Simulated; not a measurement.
**InSb: energy and stress against strain**

Aim: for InSb, see how energy and stress answer to the strain pattern (1, 1, 0, 0, 0, 0).

Method: DFT r2SCAN, scalar-relativistic, plane waves, PAW.

## 1. The structure to begin with

Symmetry: Fm-3m, No. 225, cubic system. Conventional cell: a = 6.147 Å, b = 6.147 Å, c = 6.147 Å, α = 90.00°, β = 90.00°, γ = 90.00°. Around In (site symmetry m-3m) lie 6 Sb at 3.07 Å. Sb (site symmetry m-3m) has 6 In at 3.07 Å as nearest neighbours.

Coordinates:

```
In Sb
1.0
     0.00000    3.07351    3.07351
     3.07351    0.00000    3.07351
     3.07351    3.07351    0.00000
In Sb
1 1
Direct
  0.00000 0.00000 0.00000
  0.50000 0.50000 0.50000
```

Source of the structure: the Materials Project (structure only).

## 2. Quick check of gap, pressure and forces

Input file input.yaml:

```yaml
crystal:
  lattice:
    - [0.0, 3.073513, 3.073513]
    - [3.073513, 0.0, 3.073513]
    - [3.073513, 3.073513, 0.0]
  atoms:
    - { symbol: In, position: [0.0, 0.0, 0.0] }
    - { symbol: Sb, position: [0.5, 0.5, 0.5] }
basis:
  ecutwfc: 500
kpoints:
  mp_grid: { grid: [6, 6, 6] }
hamiltonian:
  xc: r2scan
scf:
  occupations: { method: gaussian, width: 0.1 }
output:
  forces: true
  stress: true
  eigenvalues: true
```

The log of the run (excerpt; [...] marks lines left out):

```text
Warning: RAYON_NUM_THREADS=1 ignored (pool sized by the plan → 1); use --threads N
[...]
Pseudopotentials: kind: paw
Pseudopotential: In, paw, valence charge 13, recommended cutoff 500 eV (meta_gga), In.paw
Pseudopotential: Sb, paw, valence charge 15, recommended cutoff 500 eV (meta_gga), Sb.paw
Functional definition: r2SCAN
[...]
Crystal: 2 atoms, lattice volume = 58.068 Å³
Basis set: ecut = 500 eV, 1459 PW (Γ), exchange–correlation on 128×128×128 points (64 copies of the dense FFT grid, shifted against one another)
Bands: 18, of which v1, the nominal top of the filled ones, is band 14 counted from 1 (13 counted from 0)
Symmetry: 48 space group operations
Space group: Fm-3m (ITA 225), of the structure as read, at distance tolerance 3.9e-5 Å
k-points: 16 of 216
[...]
SCF iter   1: F=—  HF=-12111.039169 eV  |F-HF|=—  |Δ(HF+E_count)|=         —  Δρ=6.96e-3  dr2=1.73e-2  dr2_τ=2.60e-3  ethr=1.77e-3  ⟨swp⟩=5.7  Hψ=1473  notcnv=0
[...]
SCF iter   6: F=-12111.051212 eV  HF=-12111.051212 eV  |F-HF|=5.37e-9  |Δ(HF+E_count)|=   2.05e-7  Δρ=1.18e-5  dr2=7.95e-8  dr2_τ=1.08e-9  ethr=3.57e-10  ⟨swp⟩=7.4  Hψ=1523  notcnv=0
[...]
SCF converged after 6 iterations
Free energy (F): -12111.051212 eV
[...]
E sigma→0 (E₀):  -12111.046602 eV
Entropy (-TS):   -0.009220 eV (-4.610 meV/atom)
Fermi energy:    9.276562 eV
[...]
--- Forces (eV/Å), atoms counted from 1 ---
  atom   1  In    -0.00000000     0.00000000    -0.00000000
  atom   2  Sb     0.00000000     0.00000000     0.00000000
[...]
--- Stress (GPa, compression-positive) ---
       -1.472165      -0.000000       0.000000
        0.000000      -1.472165      -0.000000
        0.000000      -0.000000      -1.472165
  P = ⅓ Tr σ = -1.4722 GPa (-14.722 kbar)
--- Band table (eV; the first three rows and the last of 16) ---
  k-point 0: bands = ["-20.1425", "-20.1425", "-20.1277", "-20.1277", "-20.1277", "-5.9179", "-5.9179", "-5.8930", "-5.8930", "-5.8930", "-2.1801", "9.0216", "9.0536", "9.0536", "9.0536", "15.5708", "15.5708", "15.5708"]
[...]
```

Wall time 3.5 s (1 thread of an Arm CPU, shared host); peak memory 0.44 GiB.

The cell is taken as given, not relaxed at this level.

## 3. The undisturbed cell

input.yaml: that of step 2 with these lines changed.

```diff
@@ -11,3 +11,3 @@
 kpoints:
-  mp_grid: { grid: [6, 6, 6] }
+  mp_grid: { grid: [14, 14, 14] }
 hamiltonian:
@@ -15,3 +15,3 @@
 scf:
-  occupations: { method: gaussian, width: 0.1 }
+  occupations: { method: gaussian, width: 0.15 }
 output:
```

The log of the run (excerpt; [...] marks lines left out):

```text
Warning: RAYON_NUM_THREADS=1 ignored (pool sized by the plan → 1); use --threads N
[...]
[... 4 set-up lines as earlier in the session ...]
[...]
Crystal: 2 atoms, lattice volume = 58.068 Å³
Basis set: ecut = 500 eV, 1459 PW (Γ), exchange–correlation on 128×128×128 points (64 copies of the dense FFT grid, shifted against one another)
Bands: 18, of which v1, the nominal top of the filled ones, is band 14 counted from 1 (13 counted from 0)
[... 2 set-up lines as earlier in the session ...]
k-points: 104 of 2744
[...]
SCF iter   1: F=—  HF=-12111.030571 eV  |F-HF|=—  |Δ(HF+E_count)|=         —  Δρ=6.34e-3  dr2=1.14e-2  dr2_τ=2.55e-3  ethr=1.77e-3  ⟨swp⟩=5.4  Hψ=9575  notcnv=0
[...]
SCF iter   6: F=-12111.041892 eV  HF=-12111.041892 eV  |F-HF|=7.47e-9  |Δ(HF+E_count)|=   5.37e-8  Δρ=1.34e-5  dr2=9.28e-8  dr2_τ=1.71e-9  ethr=3.57e-10  ⟨swp⟩=4.7  Hψ=9981  notcnv=0
[...]
SCF converged after 6 iterations
Free energy (F): -12111.041892 eV
[...]
E sigma→0 (E₀):  -12111.032392 eV
Entropy (-TS):   -0.019000 eV (-9.500 meV/atom)
Fermi energy:    9.149308 eV
[...]
--- Forces (eV/Å), atoms counted from 1 ---
  atom   1  In    -0.00000000     0.00000000    -0.00000000
  atom   2  Sb     0.00000000    -0.00000000     0.00000000
[...]
--- Stress (GPa, compression-positive) ---
       -1.445452      -0.000000      -0.000000
       -0.000000      -1.445452       0.000000
        0.000000      -0.000000      -1.445452
  P = ⅓ Tr σ = -1.4455 GPa (-14.455 kbar)
--- Band table (eV; the first three rows and the last of 104) ---
  k-point 0: bands = ["-20.2104", "-20.2104", "-20.1957", "-20.1957", "-20.1957", "-5.8715", "-5.8715", "-5.8454", "-5.8454", "-5.8454", "-2.2000", "9.0142", "9.0362", "9.0362", "9.0362", "15.5729", "15.5729", "15.5729"]
[...]
```

Wall time 15 s (1 thread of an Arm CPU, shared host); peak memory 0.54 GiB.

The reference gives a free energy of -12111.0419 eV, pressure -1.45 GPa, largest force 0.000 eV/Å and gap on the mesh none (metal).

## 4. Next: energy and stress against strain

The cell is strained by ε times the Voigt pattern (1, 1, 0, 0, 0, 0) (xx, yy, zz, yz, xz, xy; engineering shear), with fractional coordinates fixed (clamped ions). The stress on the pattern is the sum of the stress components weighted by it, tension positive.

## 5. Point ε = -0.0200

input.yaml: that of step 3 with these lines changed.

```diff
@@ -2,5 +2,5 @@
   lattice:
-    - [0.0, 3.073513, 3.073513]
-    - [3.073513, 0.0, 3.073513]
-    - [3.073513, 3.073513, 0.0]
+    - [0.0, 3.01204274, 3.073513]
+    - [3.01204274, 0.0, 3.073513]
+    - [3.01204274, 3.01204274, 0.0]
   atoms:
```

The log of the run (excerpt; [...] marks lines left out):

```text
Warning: RAYON_NUM_THREADS=1 ignored (pool sized by the plan → 1); use --threads N
[...]
[... 4 set-up lines as earlier in the session ...]
[...]
Crystal: 2 atoms, lattice volume = 55.768 Å³
Basis set: ecut = 500 eV, 1419 PW (Γ), exchange–correlation on 128×128×128 points (64 copies of the dense FFT grid, shifted against one another)
Bands: 18, of which v1, the nominal top of the filled ones, is band 14 counted from 1 (13 counted from 0)
Symmetry: 16 space group operations
Space group: I4/mmm (ITA 139), of the structure as read, at distance tolerance 3.8e-5 Å
k-points: 244 of 2744
[...]
SCF iter   1: F=—  HF=-12111.029595 eV  |F-HF|=—  |Δ(HF+E_count)|=         —  Δρ=6.47e-3  dr2=1.10e-2  dr2_τ=3.06e-3  ethr=1.77e-3  ⟨swp⟩=5.4  Hψ=22408  notcnv=0
[...]
SCF iter   6: F=-12111.044274 eV  HF=-12111.044274 eV  |F-HF|=2.52e-8  |Δ(HF+E_count)|=   1.18e-7  Δρ=1.39e-5  dr2=7.95e-8  dr2_τ=1.30e-9  ethr=3.57e-10  ⟨swp⟩=5.4  Hψ=24482  notcnv=0
[...]
SCF converged after 6 iterations
Free energy (F): -12111.044274 eV
[...]
E sigma→0 (E₀):  -12111.035646 eV
Entropy (-TS):   -0.017256 eV (-8.628 meV/atom)
Fermi energy:    9.742756 eV
[...]
--- Forces (eV/Å), atoms counted from 1 ---
  atom   1  In    -0.00000000     0.00000000    -0.00000000
  atom   2  Sb     0.00000000     0.00000000     0.00000000
[...]
--- Stress (GPa, compression-positive) ---
        1.269631       0.000000       0.000000
        0.000000       1.269631       0.000000
        0.000000       0.000000      -0.389108
  P = ⅓ Tr σ = 0.7167 GPa (7.167 kbar)
--- Band table (eV; the first three rows and the last of 244) ---
  k-point 0: bands = ["-19.6615", "-19.6524", "-19.6432", "-19.6374", "-19.6374", "-5.3390", "-5.3350", "-5.3122", "-5.3057", "-5.3057", "-1.8952", "9.5383", "9.5383", "9.7578", "9.9232", "15.9128", "16.2737", "16.4023"]
[...]
```

Run time: 32 s. Hardware: 1 thread of an Arm CPU, shared host; peak memory 0.66 GiB.

## 6. ε = 0.0150

input.yaml: that of step 5 with these lines changed.

```diff
@@ -2,5 +2,5 @@
   lattice:
-    - [0.0, 3.01204274, 3.073513]
-    - [3.01204274, 0.0, 3.073513]
-    - [3.01204274, 3.01204274, 0.0]
+    - [0.0, 3.119615695, 3.073513]
+    - [3.119615695, 0.0, 3.073513]
+    - [3.119615695, 3.119615695, 0.0]
   atoms:
```

The log of the run (excerpt; [...] marks lines left out):

```text
Warning: RAYON_NUM_THREADS=1 ignored (pool sized by the plan → 1); use --threads N
[...]
[... 4 set-up lines as earlier in the session ...]
[...]
Crystal: 2 atoms, lattice volume = 59.823 Å³
Basis set: ecut = 500 eV, 1463 PW (Γ), exchange–correlation on 128×128×144 points (64 copies of the dense FFT grid, shifted against one another)
Bands: 18, of which v1, the nominal top of the filled ones, is band 14 counted from 1 (13 counted from 0)
[... 1 set-up line as earlier in the session ...]
Space group: I4/mmm (ITA 139), of the structure as read, at distance tolerance 3.9e-5 Å
k-points: 244 of 2744
[...]
SCF iter   1: F=—  HF=-12111.007876 eV  |F-HF|=—  |Δ(HF+E_count)|=         —  Δρ=6.39e-3  dr2=1.22e-2  dr2_τ=2.23e-3  ethr=1.77e-3  ⟨swp⟩=5.5  Hψ=22519  notcnv=0
[...]
SCF iter   7: F=-12111.017109 eV  HF=-12111.017109 eV  |F-HF|=3.40e-9  |Δ(HF+E_count)|=   1.97e-8  Δρ=3.90e-6  dr2=1.67e-8  dr2_τ=6.98e-11  ethr=3.57e-10  ⟨swp⟩=5.5  Hψ=19014  notcnv=0
[...]
SCF converged after 7 iterations
Free energy (F): -12111.017109 eV
[...]
E sigma→0 (E₀):  -12111.007694 eV
Entropy (-TS):   -0.018829 eV (-9.415 meV/atom)
Fermi energy:    8.728733 eV
[...]
--- Forces (eV/Å), atoms counted from 1 ---
  atom   1  In     0.00000000     0.00000000     0.00000000
  atom   2  Sb     0.00000000     0.00000000     0.00000000
[...]
--- Stress (GPa, compression-positive) ---
       -3.025872       0.000000      -0.000000
        0.000000      -3.025872      -0.000000
       -0.000000      -0.000000      -2.147729
  P = ⅓ Tr σ = -2.7332 GPa (-27.332 kbar)
--- Band table (eV; the first three rows and the last of 244) ---
  k-point 0: bands = ["-20.6108", "-20.6049", "-20.5960", "-20.5960", "-20.5924", "-6.2588", "-6.2558", "-6.2338", "-6.2338", "-6.2308", "-2.4209", "8.3754", "8.5208", "8.6795", "8.6795", "14.9028", "14.9028", "15.2796"]
[...]
```

It took 36 s on 1 thread of an Arm CPU, shared host; peak memory 0.69 GiB.

## 7. ε = -0.0100

input.yaml: that of step 6 with these lines changed.

```diff
@@ -2,5 +2,5 @@
   lattice:
-    - [0.0, 3.119615695, 3.073513]
-    - [3.119615695, 0.0, 3.073513]
-    - [3.119615695, 3.119615695, 0.0]
+    - [0.0, 3.04277787, 3.073513]
+    - [3.04277787, 0.0, 3.073513]
+    - [3.04277787, 3.04277787, 0.0]
   atoms:
```

The log of the run (excerpt; [...] marks lines left out):

```text
[...]
SCF converged after 6 iterations
Free energy (F): -12111.047939 eV
[...]
E sigma→0 (E₀):  -12111.038766 eV
Entropy (-TS):   -0.018346 eV (-9.173 meV/atom)
Fermi energy:    9.441658 eV
[...]
--- Forces (eV/Å), atoms counted from 1 ---
  atom   1  In    -0.00000000     0.00000000    -0.00000000
  atom   2  Sb     0.00000000     0.00000000     0.00000000
[...]
--- Stress (GPa, compression-positive) ---
       -0.198670       0.000000       0.000000
        0.000000      -0.198670       0.000000
        0.000000       0.000000      -0.916794
  P = ⅓ Tr σ = -0.4380 GPa (-4.380 kbar)
--- Band table (eV; the first three rows and the last of 244) ---
  k-point 0: bands = ["-19.9391", "-19.9346", "-19.9226", "-19.9198", "-19.9198", "-5.6087", "-5.6066", "-5.5821", "-5.5792", "-5.5792", "-2.0491", "9.2833", "9.2833", "9.3922", "9.4602", "15.7402", "16.0043", "16.0376"]
[...]
```

It took 31 s on 1 thread of an Arm CPU, shared host; peak memory 0.66 GiB.

## 8. At ε = 0.0050

input.yaml: that of step 7 with these lines changed.

```diff
@@ -2,5 +2,5 @@
   lattice:
-    - [0.0, 3.04277787, 3.073513]
-    - [3.04277787, 0.0, 3.073513]
-    - [3.04277787, 3.04277787, 0.0]
+    - [0.0, 3.088880565, 3.073513]
+    - [3.088880565, 0.0, 3.073513]
+    - [3.088880565, 3.088880565, 0.0]
   atoms:
```

The log of the run (excerpt; [...] marks lines left out):

```text
Warning: RAYON_NUM_THREADS=1 ignored (pool sized by the plan → 1); use --threads N
[...]
[... 4 set-up lines as earlier in the session ...]
[...]
Crystal: 2 atoms, lattice volume = 58.650 Å³
Basis set: ecut = 500 eV, 1459 PW (Γ), exchange–correlation on 128×128×128 points (64 copies of the dense FFT grid, shifted against one another)
Bands: 18, of which v1, the nominal top of the filled ones, is band 14 counted from 1 (13 counted from 0)
[... 2 set-up lines as earlier in the session ...]
k-points: 244 of 2744
[...]
SCF iter   1: F=—  HF=-12111.025071 eV  |F-HF|=—  |Δ(HF+E_count)|=         —  Δρ=6.37e-3  dr2=1.17e-2  dr2_τ=2.44e-3  ethr=1.77e-3  ⟨swp⟩=5.5  Hψ=22475  notcnv=0
[...]
SCF iter   7: F=-12111.035610 eV  HF=-12111.035610 eV  |F-HF|=2.80e-9  |Δ(HF+E_count)|=   1.63e-8  Δρ=3.78e-6  dr2=1.50e-8  dr2_τ=6.55e-11  ethr=3.57e-10  ⟨swp⟩=5.3  Hψ=18677  notcnv=0
[...]
SCF converged after 7 iterations
Free energy (F): -12111.035610 eV
[...]
E sigma→0 (E₀):  -12111.026074 eV
Entropy (-TS):   -0.019072 eV (-9.536 meV/atom)
Fermi energy:    9.006628 eV
[...]
--- Forces (eV/Å), atoms counted from 1 ---
  atom   1  In     0.00000000     0.00000000    -0.00000000
  atom   2  Sb     0.00000000     0.00000000     0.00000000
[...]
--- Stress (GPa, compression-positive) ---
       -2.006058       0.000000       0.000000
        0.000000      -2.006058       0.000000
        0.000000      -0.000000      -1.697369
  P = ⅓ Tr σ = -1.9032 GPa (-19.032 kbar)
--- Band table (eV; the first three rows and the last of 244) ---
  k-point 0: bands = ["-20.3460", "-20.3439", "-20.3313", "-20.3313", "-20.3300", "-6.0018", "-6.0008", "-5.9762", "-5.9762", "-5.9750", "-2.2745", "8.7973", "8.8619", "8.9154", "8.9154", "15.3460", "15.3460", "15.4911"]
[...]
```

It took 34 s on 1 thread of an Arm CPU, shared host; peak memory 0.67 GiB.

## 9. Results of the scan

The scan, with free energies counted from the undisturbed cell:

```
      ε  ΔE (meV/atom)  stress on the pattern (GPa)  pressure (GPa)
-0.0200           -1.2                        -2.54             0.7
-0.0100           -3.0                         0.40            -0.4
 0.0000            0.0                         2.89            -1.4
 0.0050            3.1                         4.01            -1.9
 0.0150           12.4                         6.05            -2.7
```

## 10. Results

| quantity | value |
| --- | --- |
| slope of the stress at ε = 0, from the points at -0.0100, 0 and 0.0050 | 233 GPa |

From the stress slope, C11 + C22 + 2 C12 is about 233 GPa with the ions clamped; letting the atoms relax could not make it stiffer. The reference stands under -1.4 GPa, so this is no zero-stress constant. The energy drops below the reference, by 3.0 meV/atom at ε = -0.0100; the cell was taken as given and not relaxed at this level. Spin-orbit coupling is left out for Sb.
